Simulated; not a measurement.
# GaPH (doublet): PBE, BLYP, r2SCAN, B97M-V, PBE0, B3LYP, wB97M-V, B2PLYP over vertical spin and charge gaps, def2-QZVPP, part 2 of 3

Gaussian basis; def2-QZVPP, all electrons in the functionals, frozen cores in the correlation of double hybrids and RPA. The steps go on from the part before.

## (14) B97M-V, charge 0, doublet

in.yaml

```yaml
crystal:
  periodic: [false, false, false]
  atoms:
    - {symbol: P, position_ang: [0.000000, 0.000000, 1.935800]}
    - {symbol: Ga, position_ang: [0.000000, 0.000000, -0.192200]}
    - {symbol: H, position_ang: [0.000000, 0.000000, -1.743600]}
basis:
  gaussian: {orbitals: "def2-QZVPP.json"}
magnetization: {spin_polarized: true, initial_magnetization: 1}
hamiltonian: {xc: {name: B97M-V}}
```

The run is started by

```sh
$ dft run in.yaml --threads 1 --pin off --events-out ev --progress --plain --max-ram 2393MiB
```

Output, shortened:

```text
Functional definition: B97M-V
  name "B97M-V"
  cite "Mardirossian & Head-Gordon, J. Chem. Phys. 142, 074111 (2015) doi:10.1063/1.4907719"
  cite "Becke, J. Chem. Phys. 107, 8554 (1997) doi:10.1063/1.475007"
  cite "Vydrov & Van Voorhis, J. Chem. Phys. 133, 244103 (2010) doi:10.1063/1.3521275"
  # Of w^i u^j: cxij and so on, Table III.
[...]
  gx(w, u) = cx00 + cx01*u + cx02*u^2 + (cx10 + cx11*u)*w
[...]
  gos(w, u) = cos00 + cos01*u + cos03*u^3 + cos10*w + cos32*w^3*u^2
[...]
      + integral(e_c_pw_mod_opposite_spin*gos(b97_w_opposite, b97_u_opposite)) + vv10(b, c)
917 factors; their error is unknown
[...]
mean field -61670.61165253 eV, -2266.3531763886 hartree, gradient 1.8e-5 eV, S^2 0.756718; 1 other end points of the search recorded, 0 dependent functions left out
reference -61670.61170898 eV, -2266.3531784629 hartree; 24, 23 occupied and 165, 166 virtual orbitals, 917 factors
Total energy: -61670.61170898 eV, -2266.3531784629 hartree
```

Run time: 47 s. Hardware: 1 thread of Arm Neoverse N1, shared host; peak memory 0.45 GiB.

From the report: ⟨S²⟩ of the determinant 0.757 (pure doublet: 0.75).

## (15) B97M-V, charge 0, quartet

in.yaml: that of step 14 with these lines changed.

```diff
@@ -8,3 +8,3 @@
   gaussian: {orbitals: "def2-QZVPP.json"}
-magnetization: {spin_polarized: true, initial_magnetization: 1}
+magnetization: {spin_polarized: true, initial_magnetization: 3}
 hamiltonian: {xc: {name: B97M-V}}
```

Launched as before.

Output, shortened:

```text
Functional definition: B97M-V
  name "B97M-V"
  cite "Mardirossian & Head-Gordon, J. Chem. Phys. 142, 074111 (2015) doi:10.1063/1.4907719"
  cite "Becke, J. Chem. Phys. 107, 8554 (1997) doi:10.1063/1.475007"
  cite "Vydrov & Van Voorhis, J. Chem. Phys. 133, 244103 (2010) doi:10.1063/1.3521275"
  # Of w^i u^j: cxij and so on, Table III.
[...]
  gx(w, u) = cx00 + cx01*u + cx02*u^2 + (cx10 + cx11*u)*w
[...]
  gos(w, u) = cos00 + cos01*u + cos03*u^3 + cos10*w + cos32*w^3*u^2
[...]
      + integral(e_c_pw_mod_opposite_spin*gos(b97_w_opposite, b97_u_opposite)) + vv10(b, c)
917 factors; their error is unknown
[...]
mean field -61667.90267188 eV, -2266.2536231858 hartree, gradient 1.3e-5 eV, S^2 3.761337; 7 other end points of the search recorded, 0 dependent functions left out
reference -61667.90273216 eV, -2266.2536254011 hartree; 25, 22 occupied and 164, 167 virtual orbitals, 917 factors
Total energy: -61667.90273216 eV, -2266.2536254011 hartree
```

It took 1.9 min on 1 thread of Arm Neoverse N1, shared host; peak memory 0.55 GiB.

From the report: ⟨S²⟩ of the determinant 3.761 (pure quartet: 3.75).

From charge 0, doublet: +2.709 eV.

## (16) B97M-V, charge 1, singlet

in.yaml: that of step 15 with these lines changed.

```diff
@@ -8,3 +8,4 @@
   gaussian: {orbitals: "def2-QZVPP.json"}
-magnetization: {spin_polarized: true, initial_magnetization: 3}
+total_charge: 1
+magnetization: {spin_polarized: true, initial_magnetization: 0}
 hamiltonian: {xc: {name: B97M-V}}
```

Launched as before.

Output, shortened:

```text
Functional definition: B97M-V
  name "B97M-V"
  cite "Mardirossian & Head-Gordon, J. Chem. Phys. 142, 074111 (2015) doi:10.1063/1.4907719"
  cite "Becke, J. Chem. Phys. 107, 8554 (1997) doi:10.1063/1.475007"
  cite "Vydrov & Van Voorhis, J. Chem. Phys. 133, 244103 (2010) doi:10.1063/1.3521275"
  # Of w^i u^j: cxij and so on, Table III.
[...]
  gx(w, u) = cx00 + cx01*u + cx02*u^2 + (cx10 + cx11*u)*w
[...]
  gos(w, u) = cos00 + cos01*u + cos03*u^3 + cos10*w + cos32*w^3*u^2
[...]
      + integral(e_c_pw_mod_opposite_spin*gos(b97_w_opposite, b97_u_opposite)) + vv10(b, c)
917 factors; their error is unknown
[...]
mean field -61662.21839100 eV, -2266.0447297166 hartree, gradient 7.8e-6 eV, S^2 1.008797; 10 other end points of the search recorded, 0 dependent functions left out
reference -61662.21844972 eV, -2266.0447318743 hartree; 23, 23 occupied and 166, 166 virtual orbitals, 917 factors
Total energy: -61662.21844972 eV, -2266.0447318743 hartree
```

Run time: 4 min. Hardware: 1 thread of Arm Neoverse N1, shared host; peak memory 0.59 GiB.

From the report: ⟨S²⟩ of the determinant 1.009 (pure singlet: 0.00). The determinant is far from a pure spin state, so its energy mixes those of several spin states (harmless only where they are near-degenerate, as at dissociation).

From charge 0, doublet: +8.393 eV.

## (17) B97M-V, charge 1, triplet

in.yaml: that of step 16 with these lines changed.

```diff
@@ -9,3 +9,3 @@
 total_charge: 1
-magnetization: {spin_polarized: true, initial_magnetization: 0}
+magnetization: {spin_polarized: true, initial_magnetization: 2}
 hamiltonian: {xc: {name: B97M-V}}
```

Same command.

Output, shortened:

```text
Functional definition: B97M-V
  name "B97M-V"
  cite "Mardirossian & Head-Gordon, J. Chem. Phys. 142, 074111 (2015) doi:10.1063/1.4907719"
  cite "Becke, J. Chem. Phys. 107, 8554 (1997) doi:10.1063/1.475007"
  cite "Vydrov & Van Voorhis, J. Chem. Phys. 133, 244103 (2010) doi:10.1063/1.3521275"
  # Of w^i u^j: cxij and so on, Table III.
[...]
  gx(w, u) = cx00 + cx01*u + cx02*u^2 + (cx10 + cx11*u)*w
[...]
  gos(w, u) = cos00 + cos01*u + cos03*u^3 + cos10*w + cos32*w^3*u^2
[...]
      + integral(e_c_pw_mod_opposite_spin*gos(b97_w_opposite, b97_u_opposite)) + vv10(b, c)
917 factors; their error is unknown
[...]
mean field -61662.58276070 eV, -2266.0581200559 hartree, gradient 3.6e-5 eV, S^2 2.007746; 0 other end points of the search recorded, 0 dependent functions left out
reference -61662.58282134 eV, -2266.0581222844 hartree; 24, 22 occupied and 165, 167 virtual orbitals, 917 factors
Total energy: -61662.58282134 eV, -2266.0581222844 hartree
```

Wall time 31 s (1 thread of Arm Neoverse N1, shared host); peak memory 0.33 GiB.

From the report: ⟨S²⟩ of the determinant 2.008 (pure triplet: 2.00).

From charge 0, doublet: +8.029 eV.

## (18) PBE0, charge 0, doublet

in.yaml: that of step 17 with these lines changed.

```diff
@@ -8,4 +8,4 @@
   gaussian: {orbitals: "def2-QZVPP.json"}
-total_charge: 1
-magnetization: {spin_polarized: true, initial_magnetization: 2}
-hamiltonian: {xc: {name: B97M-V}}
+magnetization: {spin_polarized: true, initial_magnetization: 1}
+hamiltonian: {xc: {name: PBE0}}
+output: {orbitals: {seedname: orbitals}}
```

Same command.

Output, shortened:

```text
Functional definition: PBE0
  name "PBE0"
  cite "Adamo & Barone, J. Chem. Phys. 110, 6158 (1999) doi:10.1063/1.478522"
  cite "Perdew, Burke & Ernzerhof, Phys. Rev. Lett. 77, 3865 (1996) doi:10.1103/PhysRevLett.77.3865"
  parent pbe
[...]
1016 factors; their error is unknown
[...]
mean field -61672.58496387 eV, -2266.4256942425 hartree, gradient 3.6e-5 eV, S^2 0.756911; 0 other end points of the search recorded, 0 dependent functions left out
reference -61672.58499298 eV, -2266.4256953124 hartree; 24, 23 occupied and 165, 166 virtual orbitals, 1016 factors
Total energy: -61672.58499298 eV, -2266.4256953124 hartree
```

Wall time 19 s (1 thread of Arm Neoverse N1, shared host); peak memory 0.45 GiB.

From the report: ⟨S²⟩ of the determinant 0.757 (pure doublet: 0.75).

## (19) PBE0, charge 0, quartet

in.yaml: that of step 18 with these lines changed.

```diff
@@ -8,3 +8,3 @@
   gaussian: {orbitals: "def2-QZVPP.json"}
-magnetization: {spin_polarized: true, initial_magnetization: 1}
+magnetization: {spin_polarized: true, initial_magnetization: 3}
 hamiltonian: {xc: {name: PBE0}}
```

The command is unchanged.

Output, shortened:

```text
Functional definition: PBE0
  name "PBE0"
  cite "Adamo & Barone, J. Chem. Phys. 110, 6158 (1999) doi:10.1063/1.478522"
  cite "Perdew, Burke & Ernzerhof, Phys. Rev. Lett. 77, 3865 (1996) doi:10.1103/PhysRevLett.77.3865"
  parent pbe
[...]
1016 factors; their error is unknown
[...]
mean field -61670.14096858 eV, -2266.3358790724 hartree, gradient 1.7e-5 eV, S^2 3.763832; 6 other end points of the search recorded, 0 dependent functions left out
reference -61670.14100075 eV, -2266.3358802546 hartree; 25, 22 occupied and 164, 167 virtual orbitals, 1016 factors
Total energy: -61670.14100075 eV, -2266.3358802546 hartree
```

Run time: 75 s. Hardware: 1 thread of Arm Neoverse N1, shared host; peak memory 0.49 GiB.

From the report: ⟨S²⟩ of the determinant 3.764 (pure quartet: 3.75).

From charge 0, doublet: +2.444 eV.

## (20) PBE0, charge 1, singlet

in.yaml: that of step 19 with these lines changed.

```diff
@@ -8,3 +8,4 @@
   gaussian: {orbitals: "def2-QZVPP.json"}
-magnetization: {spin_polarized: true, initial_magnetization: 3}
+total_charge: 1
+magnetization: {spin_polarized: true, initial_magnetization: 0}
 hamiltonian: {xc: {name: PBE0}}
```

Same command.

Output, shortened:

```text
Functional definition: PBE0
  name "PBE0"
  cite "Adamo & Barone, J. Chem. Phys. 110, 6158 (1999) doi:10.1063/1.478522"
  cite "Perdew, Burke & Ernzerhof, Phys. Rev. Lett. 77, 3865 (1996) doi:10.1103/PhysRevLett.77.3865"
  parent pbe
[...]
1016 factors; their error is unknown
[...]
mean field -61664.36587064 eV, -2266.1236481376 hartree, gradient 1.6e-5 eV, S^2 1.012293; 5 other end points of the search recorded, 0 dependent functions left out
reference -61664.36590098 eV, -2266.1236492524 hartree; 23, 23 occupied and 166, 166 virtual orbitals, 1016 factors
Total energy: -61664.36590098 eV, -2266.1236492524 hartree
```

It took 82 s on 1 thread of Arm Neoverse N1, shared host; peak memory 0.61 GiB.

From the report: ⟨S²⟩ of the determinant 1.012 (pure singlet: 0.00). The determinant is far from a pure spin state, so its energy mixes those of several spin states (harmless only where they are near-degenerate, as at dissociation).

From charge 0, doublet: +8.219 eV.

## (21) PBE0, charge 1, triplet

in.yaml: that of step 20 with these lines changed.

```diff
@@ -9,3 +9,3 @@
 total_charge: 1
-magnetization: {spin_polarized: true, initial_magnetization: 0}
+magnetization: {spin_polarized: true, initial_magnetization: 2}
 hamiltonian: {xc: {name: PBE0}}
```

Same command.

Output, shortened:

```text
Functional definition: PBE0
  name "PBE0"
  cite "Adamo & Barone, J. Chem. Phys. 110, 6158 (1999) doi:10.1063/1.478522"
  cite "Perdew, Burke & Ernzerhof, Phys. Rev. Lett. 77, 3865 (1996) doi:10.1103/PhysRevLett.77.3865"
  parent pbe
[...]
1016 factors; their error is unknown
[...]
mean field -61664.66956661 eV, -2266.1348087587 hartree, gradient 5.8e-5 eV, S^2 2.007541; 0 other end points of the search recorded, 0 dependent functions left out
reference -61664.66959830 eV, -2266.1348099232 hartree; 24, 22 occupied and 165, 167 virtual orbitals, 1016 factors
Total energy: -61664.66959830 eV, -2266.1348099232 hartree
```

Run time: 16 s. Hardware: 1 thread of Arm Neoverse N1, shared host; peak memory 0.44 GiB.

From the report: ⟨S²⟩ of the determinant 2.008 (pure triplet: 2.00).

From charge 0, doublet: +7.915 eV.

## (22) B3LYP, charge 0, doublet

in.yaml

```yaml
crystal:
  periodic: [false, false, false]
  atoms:
    - {symbol: P, position_ang: [0.000000, 0.000000, 1.935800]}
    - {symbol: Ga, position_ang: [0.000000, 0.000000, -0.192200]}
    - {symbol: H, position_ang: [0.000000, 0.000000, -1.743600]}
basis:
  gaussian: {orbitals: "def2-QZVPP.json"}
magnetization: {spin_polarized: true, initial_magnetization: 1}
hamiltonian: {xc: {name: B3LYP}}
```

Launched as before.

Output, shortened:

```text
Functional definition: B3LYP
  name "B3LYP"
  cite "Stephens, Devlin, Chabalowski & Frisch, J. Phys. Chem. 98, 11623 (1994) doi:10.1021/j100096a001"
  cite "Becke, Phys. Rev. A 38, 3098 (1988) doi:10.1103/PhysRevA.38.3098"
  cite "Lee, Yang & Parr, Phys. Rev. B 37, 785 (1988) doi:10.1103/PhysRevB.37.785"
  cite "Vosko, Wilk & Nusair, Can. J. Phys. 58, 1200 (1980) doi:10.1139/p80-159"
[...]
1004 factors; their error is unknown
[...]
mean field -61685.03276222 eV, -2266.8831423945 hartree, gradient 6.5e-5 eV, S^2 0.755003; 1 other end points of the search recorded, 0 dependent functions left out
reference -61685.03296885 eV, -2266.8831499881 hartree; 24, 23 occupied and 165, 166 virtual orbitals, 1004 factors
Total energy: -61685.03296885 eV, -2266.8831499881 hartree
```

Run time: 26 s. Hardware: 1 thread of Arm Neoverse N1, shared host; peak memory 0.45 GiB.

From the report: ⟨S²⟩ of the determinant 0.755 (pure doublet: 0.75).

## (23) B3LYP, charge 0, quartet

in.yaml: that of step 22 with these lines changed.

```diff
@@ -8,3 +8,3 @@
   gaussian: {orbitals: "def2-QZVPP.json"}
-magnetization: {spin_polarized: true, initial_magnetization: 1}
+magnetization: {spin_polarized: true, initial_magnetization: 3}
 hamiltonian: {xc: {name: B3LYP}}
```

The command is unchanged.

Output, shortened:

```text
Functional definition: B3LYP
  name "B3LYP"
  cite "Stephens, Devlin, Chabalowski & Frisch, J. Phys. Chem. 98, 11623 (1994) doi:10.1021/j100096a001"
  cite "Becke, Phys. Rev. A 38, 3098 (1988) doi:10.1103/PhysRevA.38.3098"
  cite "Lee, Yang & Parr, Phys. Rev. B 37, 785 (1988) doi:10.1103/PhysRevB.37.785"
  cite "Vosko, Wilk & Nusair, Can. J. Phys. 58, 1200 (1980) doi:10.1139/p80-159"
[...]
1004 factors; their error is unknown
[...]
mean field -61682.42016350 eV, -2266.7871311627 hartree, gradient 7.6e-6 eV, S^2 3.759003; 6 other end points of the search recorded, 0 dependent functions left out
reference -61682.42037466 eV, -2266.7871389225 hartree; 25, 22 occupied and 164, 167 virtual orbitals, 1004 factors
Total energy: -61682.42037466 eV, -2266.7871389225 hartree
```

Wall time 68 s (1 thread of Arm Neoverse N1, shared host); peak memory 0.48 GiB.

From the report: ⟨S²⟩ of the determinant 3.759 (pure quartet: 3.75).

From charge 0, doublet: +2.613 eV.

## (24) B3LYP, charge 1, singlet

in.yaml: that of step 23 with these lines changed.

```diff
@@ -8,3 +8,4 @@
   gaussian: {orbitals: "def2-QZVPP.json"}
-magnetization: {spin_polarized: true, initial_magnetization: 3}
+total_charge: 1
+magnetization: {spin_polarized: true, initial_magnetization: 0}
 hamiltonian: {xc: {name: B3LYP}}
```

The command is unchanged.

Output, shortened:

```text
Functional definition: B3LYP
  name "B3LYP"
  cite "Stephens, Devlin, Chabalowski & Frisch, J. Phys. Chem. 98, 11623 (1994) doi:10.1021/j100096a001"
  cite "Becke, Phys. Rev. A 38, 3098 (1988) doi:10.1103/PhysRevA.38.3098"
  cite "Lee, Yang & Parr, Phys. Rev. B 37, 785 (1988) doi:10.1103/PhysRevB.37.785"
  cite "Vosko, Wilk & Nusair, Can. J. Phys. 58, 1200 (1980) doi:10.1139/p80-159"
[...]
1004 factors; their error is unknown
[...]
mean field -61676.75692996 eV, -2266.5790111688 hartree, gradient 1.6e-5 eV, S^2 1.008740; 5 other end points of the search recorded, 0 dependent functions left out
reference -61676.75714224 eV, -2266.5790189700 hartree; 23, 23 occupied and 166, 166 virtual orbitals, 1004 factors
Total energy: -61676.75714224 eV, -2266.5790189700 hartree
```

Run time: 92 s. Hardware: 1 thread of Arm Neoverse N1, shared host; peak memory 0.6 GiB.

From the report: ⟨S²⟩ of the determinant 1.009 (pure singlet: 0.00). The determinant is far from a pure spin state, so its energy mixes those of several spin states (harmless only where they are near-degenerate, as at dissociation).

From charge 0, doublet: +8.276 eV.

## (25) B3LYP, charge 1, triplet

in.yaml: that of step 24 with these lines changed.

```diff
@@ -9,3 +9,3 @@
 total_charge: 1
-magnetization: {spin_polarized: true, initial_magnetization: 0}
+magnetization: {spin_polarized: true, initial_magnetization: 2}
 hamiltonian: {xc: {name: B3LYP}}
```

Launched as before.

Output, shortened:

```text
Functional definition: B3LYP
  name "B3LYP"
  cite "Stephens, Devlin, Chabalowski & Frisch, J. Phys. Chem. 98, 11623 (1994) doi:10.1021/j100096a001"
  cite "Becke, Phys. Rev. A 38, 3098 (1988) doi:10.1103/PhysRevA.38.3098"
  cite "Lee, Yang & Parr, Phys. Rev. B 37, 785 (1988) doi:10.1103/PhysRevB.37.785"
  cite "Vosko, Wilk & Nusair, Can. J. Phys. 58, 1200 (1980) doi:10.1139/p80-159"
[...]
1004 factors; their error is unknown
[...]
mean field -61677.00276615 eV, -2266.5880454821 hartree, gradient 2.7e-5 eV, S^2 2.005237; 0 other end points of the search recorded, 0 dependent functions left out
reference -61677.00297990 eV, -2266.5880533374 hartree; 24, 22 occupied and 165, 167 virtual orbitals, 1004 factors
Total energy: -61677.00297990 eV, -2266.5880533374 hartree
```

Run time: 18 s. Hardware: 1 thread of Arm Neoverse N1, shared host; peak memory 0.44 GiB.

From the report: ⟨S²⟩ of the determinant 2.005 (pure triplet: 2.00).

From charge 0, doublet: +8.030 eV.

[end of part 2 of 3]
